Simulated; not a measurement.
# Sb: energies, forces and stress near the listed structure, part 2 of 2

A set of self-consistent runs on Sb under moves of single atoms, random distortions, further strains and shifts, swapped elements, distortions that keep the symmetry, other functionals, to map its energy surface near the listed cell.

DFT PBE, scalar-relativistic, plane waves, PAW. The steps go on from the part before.

## (7) One element swapped, cell strained: Sb → As, first probe

What differs from the listed cell: As takes all sites of Sb, and lengths are scaled by 0.914 as a first guess of the size; strain xx, yy, zz, yz, xz, xy = -2.7, -2.7, -2.7, +0.0, +0.0, +0.0 %.

input.yaml reads:

```yaml
crystal:
  lattice:
    - [1.9111763178, 1.1034181616, 3.3271845203]
    - [-1.9111763178, 1.1034181616, 3.3271845203]
    - [0.0, -2.206836323, 3.3271845203]
  atoms:
    - { symbol: As, position: [0.23364, 0.23364, 0.23364] }
    - { symbol: As, position: [0.76636, 0.76636, 0.76636] }
basis:
  ecutwfc: 420
kpoints:
  mp_grid: { grid: [6, 6, 6] }
hamiltonian:
  xc: pbe
scf:
  occupations: { method: gaussian, width: 0.1 }
output:
  forces: true
  stress: true
  eigenvalues: true
```

Standard output, shortened:

```text
Warning: RAYON_NUM_THREADS=1 ignored (pool sized by the plan → 1); use --threads N
[...]
Pseudopotentials: kind: paw
Pseudopotential: As, paw, valence charge 15, recommended cutoff 420 eV (normal), As.paw
Functional definition: PBE
[...]
Crystal: 2 atoms, lattice volume = 42.099 Å³
Basis set: ecut = 420 eV, 827 PW (Γ), exchange–correlation on 54×54×54 points (8 copies of the dense FFT grid, shifted against one another)
Bands: 19, of which v1, the nominal top of the filled ones, is band 15 counted from 1 (14 counted from 0)
Symmetry: 12 space group operations
Space group: R-3m (ITA 166), of the structure as read, at distance tolerance 3.5e-5 Å
k-points: 32 of 216
[...]
SCF iter   1: F=—  HF=-9712.251549 eV  |F-HF|=—  |Δ(HF+E_count)|=         —  Δρ=1.44e-3  dr2=5.90e-4  ethr=1.77e-3  ⟨swp⟩=5.3  Hψ=2763  notcnv=0
[...]
SCF iter   6: F=-9712.251559 eV  HF=-9712.251559 eV  |F-HF|=1.47e-9  |Δ(HF+E_count)|=   2.44e-8  Δρ=1.73e-6  dr2=1.35e-9  ethr=7.56e-11  ⟨swp⟩=2.0  Hψ=2294  notcnv=0
[...]
SCF converged after 6 iterations
Free energy (F): -9712.251559 eV
[...]
E sigma→0 (E₀):  -9712.250707 eV
Entropy (-TS):   -0.001703 eV (-0.852 meV/atom)
Fermi energy:    11.066707 eV
[...]
--- Forces (eV/Å), atoms counted from 1 ---
  atom   1  As     0.00000000    -0.00000000    -0.59940012
  atom   2  As    -0.00000000     0.00000000     0.59940012
[...]
--- Stress (GPa, compression-positive) ---
        0.944917       0.000000      -0.000000
        0.000000       0.944917       0.000000
       -0.000000       0.000000       1.776194
  P = ⅓ Tr σ = 1.2220 GPa (12.220 kbar)
--- Band table (eV; the first three rows and the last of 32) ---
  k-point 0: bands = ["-25.2422", "-25.2422", "-25.2021", "-25.2021", "-25.1802", "-25.1449", "-25.1449", "-25.1333", "-25.1023", "-25.1023", "-3.9035", "5.3955", "8.7351", "9.0277", "9.0277", "13.5732", "14.2874", "14.2874", "17.3694"]
[...]
```

Wall time 1.2 s (1 thread of an x86-64 CPU, shared host); peak memory 0.38 GiB.

## (8) Substitution of an element, cell strained: Sb → As

input.yaml, as its differences from that of step 7:

```diff
@@ -11,3 +11,3 @@
 kpoints:
-  mp_grid: { grid: [6, 6, 6] }
+  mp_grid: { grid: [15, 15, 15] }
 hamiltonian:
```

Standard output, shortened:

```text
Warning: RAYON_NUM_THREADS=1 ignored (pool sized by the plan → 1); use --threads N
[...]
Pseudopotentials: kind: paw
Pseudopotential: As, paw, valence charge 15, recommended cutoff 420 eV (normal), As.paw
Functional definition: PBE
[...]
Crystal: 2 atoms, lattice volume = 42.099 Å³
Basis set: ecut = 420 eV, 827 PW (Γ), exchange–correlation on 54×54×54 points (8 copies of the dense FFT grid, shifted against one another)
Bands: 19, of which v1, the nominal top of the filled ones, is band 15 counted from 1 (14 counted from 0)
Symmetry: 12 space group operations
Space group: R-3m (ITA 166), of the structure as read, at distance tolerance 3.5e-5 Å
k-points: 344 of 3375
[...]
SCF iter   1: F=—  HF=-9712.228027 eV  |F-HF|=—  |Δ(HF+E_count)|=         —  Δρ=1.94e-3  dr2=1.49e-3  ethr=1.77e-3  ⟨swp⟩=5.3  Hψ=30271  notcnv=0
[...]
SCF iter   7: F=-9712.227690 eV  HF=-9712.227690 eV  |F-HF|=1.56e-9  |Δ(HF+E_count)|=   6.11e-8  Δρ=3.78e-6  dr2=9.39e-9  ethr=3.33e-10  ⟨swp⟩=4.5  Hψ=25006  notcnv=0
[...]
SCF converged after 7 iterations
Free energy (F): -9712.227690 eV
[...]
E sigma→0 (E₀):  -9712.227382 eV
Entropy (-TS):   -0.000616 eV (-0.308 meV/atom)
Fermi energy:    11.024483 eV
[...]
--- Forces (eV/Å), atoms counted from 1 ---
  atom   1  As     0.00000000    -0.00000000    -0.42351780
  atom   2  As    -0.00000000     0.00000000     0.42351780
[...]
--- Stress (GPa, compression-positive) ---
        0.910361       0.000000      -0.000000
       -0.000000       0.910361       0.000000
       -0.000000       0.000000       1.535361
  P = ⅓ Tr σ = 1.1187 GPa (11.187 kbar)
--- Band table (eV; the first three rows and the last of 344) ---
  k-point 0: bands = ["-25.2424", "-25.2424", "-25.2021", "-25.2021", "-25.1815", "-25.1450", "-25.1450", "-25.1346", "-25.1026", "-25.1026", "-3.9064", "5.4015", "8.7406", "9.0236", "9.0236", "13.5564", "14.2830", "14.2830", "17.3751"]
[...]
```

Run time: 10 s. Hardware: 1 thread of an x86-64 CPU, shared host; peak memory 0.56 GiB.

## (9) A change within a subgroup

The change: strain xx, yy, zz, yz, xz, xy = +0.6, +0.6, +1.4, +0.4, -4.0, -0.2 %; atoms moved by 0.06 Å root mean square, at most 0.06 Å.

input.yaml reads:

```yaml
crystal:
  lattice:
    - [2.0107724117, 1.2596639915, 3.7155324164]
    - [-2.3158053362, 1.269212657, 3.887580443]
    - [-0.1442470754, -2.4823761683, 3.7861351406]
  atoms:
    - { symbol: Sb, position: [0.2425534543, 0.2184902198, 0.2422247391] }
    - { symbol: Sb, position: [0.7574465457, 0.7815097802, 0.7577752609] }
basis:
  ecutwfc: 420
kpoints:
  mp_grid: { grid: [10, 10, 10] }
hamiltonian:
  xc: pbe
scf:
  occupations: { method: gaussian, width: 0.1 }
output:
  forces: true
  stress: true
  eigenvalues: true
```

Standard output, shortened:

```text
Warning: RAYON_NUM_THREADS=1 ignored (pool sized by the plan → 1); use --threads N
[...]
Pseudopotentials: kind: paw
Pseudopotential: Sb, paw, valence charge 15, recommended cutoff 420 eV (normal), Sb.paw
Functional definition: PBE
[...]
Crystal: 2 atoms, lattice volume = 61.445 Å³
Basis set: ecut = 420 eV, 1211 PW (Γ), exchange–correlation on 60×64×64 points (8 copies of the dense FFT grid, shifted against one another)
Bands: 19, of which v1, the nominal top of the filled ones, is band 15 counted from 1 (14 counted from 0)
Symmetry: 2 space group operations
Space group: P-1 (ITA 2), of the structure as read, at distance tolerance 3.9e-5 Å
k-points: 504 of 1000
[...]
SCF iter   1: F=—  HF=-12968.927896 eV  |F-HF|=—  |Δ(HF+E_count)|=         —  Δρ=1.84e-3  dr2=2.55e-3  ethr=1.77e-3  ⟨swp⟩=6.0  Hψ=48470  notcnv=0
[...]
SCF iter   6: F=-12968.926106 eV  HF=-12968.926106 eV  |F-HF|=4.15e-9  |Δ(HF+E_count)|=   6.78e-7  Δρ=1.39e-5  dr2=9.46e-8  ethr=3.33e-10  ⟨swp⟩=4.2  Hψ=44258  notcnv=0
[...]
SCF converged after 6 iterations
Free energy (F): -12968.926106 eV
[...]
E sigma→0 (E₀):  -12968.925099 eV
Entropy (-TS):   -0.002014 eV (-1.007 meV/atom)
Fermi energy:    9.837118 eV
[...]
--- Forces (eV/Å), atoms counted from 1 ---
  atom   1  Sb     0.11460814     0.10702453     0.00284826
  atom   2  Sb    -0.11460814    -0.10702453    -0.00284826
[...]
--- Stress (GPa, compression-positive) ---
        2.301019      -1.779116       3.167137
       -1.779116       1.864451      -0.120795
        3.167136      -0.120795       1.763161
  P = ⅓ Tr σ = 1.9762 GPa (19.762 kbar)
--- Band table (eV; the first three rows and the last of 504) ---
  k-point 0: bands = ["-19.5982", "-19.5828", "-19.5091", "-19.5036", "-19.4879", "-19.4066", "-19.4009", "-19.3920", "-19.3371", "-19.3100", "-2.7645", "4.9315", "7.6298", "7.8944", "8.4321", "11.8109", "12.2829", "12.6206", "14.9029"]
[...]
```

It took 22 s on 1 thread of an x86-64 CPU, shared host; peak memory 0.77 GiB.

Sizes of the forces (eV/Å): Sb1 0.16, Sb2 0.16.

## (10) A distortion that keeps the symmetry

Against the listed cell: strain xx, yy, zz, yz, xz, xy = -3.0, -3.0, +3.0, +0.0, +0.0, +0.0 %; atoms moved by 0.03 Å root mean square, at most 0.03 Å.

input.yaml reads:

```yaml
crystal:
  lattice:
    - [2.0869855742, 1.204921683, 3.85789248]
    - [-2.0869855742, 1.204921683, 3.85789248]
    - [0.0, -2.409843366, 3.85789248]
  atoms:
    - { symbol: Sb, position: [0.2309690598, 0.2309690598, 0.2309690598] }
    - { symbol: Sb, position: [0.7690309402, 0.7690309402, 0.7690309402] }
basis:
  ecutwfc: 420
kpoints:
  mp_grid: { grid: [12, 12, 12] }
hamiltonian:
  xc: pbe
scf:
  occupations: { method: gaussian, width: 0.1 }
output:
  forces: true
  stress: true
  eigenvalues: true
```

Standard output, shortened:

```text
Warning: RAYON_NUM_THREADS=1 ignored (pool sized by the plan → 1); use --threads N
[...]
Pseudopotentials: kind: paw
Pseudopotential: Sb, paw, valence charge 15, recommended cutoff 420 eV (normal), Sb.paw
Functional definition: PBE
[...]
Crystal: 2 atoms, lattice volume = 58.208 Å³
Basis set: ecut = 420 eV, 1135 PW (Γ), exchange–correlation on 64×64×64 points (8 copies of the dense FFT grid, shifted against one another)
Bands: 19, of which v1, the nominal top of the filled ones, is band 15 counted from 1 (14 counted from 0)
Symmetry: 12 space group operations
Space group: R-3m (ITA 166), of the structure as read, at distance tolerance 3.9e-5 Å
k-points: 189 of 1728
[...]
SCF iter   1: F=—  HF=-12968.842824 eV  |F-HF|=—  |Δ(HF+E_count)|=         —  Δρ=1.94e-3  dr2=2.82e-3  ethr=1.77e-3  ⟨swp⟩=6.0  Hψ=18201  notcnv=0
[...]
SCF iter   7: F=-12968.841388 eV  HF=-12968.841388 eV  |F-HF|=9.16e-9  |Δ(HF+E_count)|=   5.65e-8  Δρ=5.58e-6  dr2=2.33e-8  ethr=3.33e-10  ⟨swp⟩=5.8  Hψ=16732  notcnv=0
[...]
SCF converged after 7 iterations
Free energy (F): -12968.841388 eV
[...]
E sigma→0 (E₀):  -12968.840580 eV
Entropy (-TS):   -0.001614 eV (-0.807 meV/atom)
Fermi energy:    10.764497 eV
[...]
--- Forces (eV/Å), atoms counted from 1 ---
  atom   1  Sb     0.00000000    -0.00000000     0.73925848
  atom   2  Sb     0.00000000     0.00000000    -0.73925848
[...]
--- Stress (GPa, compression-positive) ---
        7.619523       0.000000       0.000000
        0.000000       7.619523       0.000000
        0.000000       0.000000       4.978579
  P = ⅓ Tr σ = 6.7392 GPa (67.392 kbar)
--- Band table (eV; the first three rows and the last of 189) ---
  k-point 0: bands = ["-18.8578", "-18.8578", "-18.7503", "-18.7503", "-18.7225", "-18.6097", "-18.6097", "-18.6042", "-18.5153", "-18.5153", "-2.4320", "5.9747", "8.1964", "8.9809", "8.9809", "12.5473", "13.3667", "13.3667", "16.1334"]
[...]
```

Wall time 8.3 s (1 thread of an x86-64 CPU, shared host); peak memory 0.53 GiB.

## (11) All points side by side

The summary covers parts 1 to 2.

| step | case | energy (meV/atom) | pressure (GPa) | largest force (eV/Å) | gap on the mesh (eV) |
| --- | --- | --- | --- | --- | --- |
| 2 | one atom moved | +0.0 | 3.0 | 0.30 | 0.00 |
| 4 | one element swapped, cell strained: Sb → P | n/a | -11.1 | 0.69 | 0.00 |
| 5 | random moves and strain, cell strained | +1.6* | -0.8 | 0.34 | 0.00 |
| 6 | another functional, on a distorted cell: r2SCAN | n/a | -1.0 | 0.57 | 0.00 |
| 8 | substitution of an element, cell strained: Sb → As | n/a | 1.1 | 0.42 | 0.00 |
| 9 | a change within a subgroup | +7.0* | 2.0 | 0.16 | 0.00 |
| 10 | a distortion that keeps the symmetry | +49.3 | 6.7 | 0.74 | 0.00 |

Energies are counted from step 2, with the smearing taken to zero; a star marks another k mesh, which can shift energies by itself, so starred rows don't rank against the others. Other atoms or functionals have another zero of energy (n/a). A gap of 0.00 means none on the mesh at this level.

**Reading.** Among the distorted cells of the listed formula and level the largest force, 0.74 eV/Å, comes in step 10, shared by 2 atoms. The pressure is 6.7 GPa in the smallest cell and -0.8 GPa in the largest; between them shape and moved atoms count too. The distorted cells of the listed formula and level show no gap on the mesh. The runs treat Sb without spin-orbit coupling.
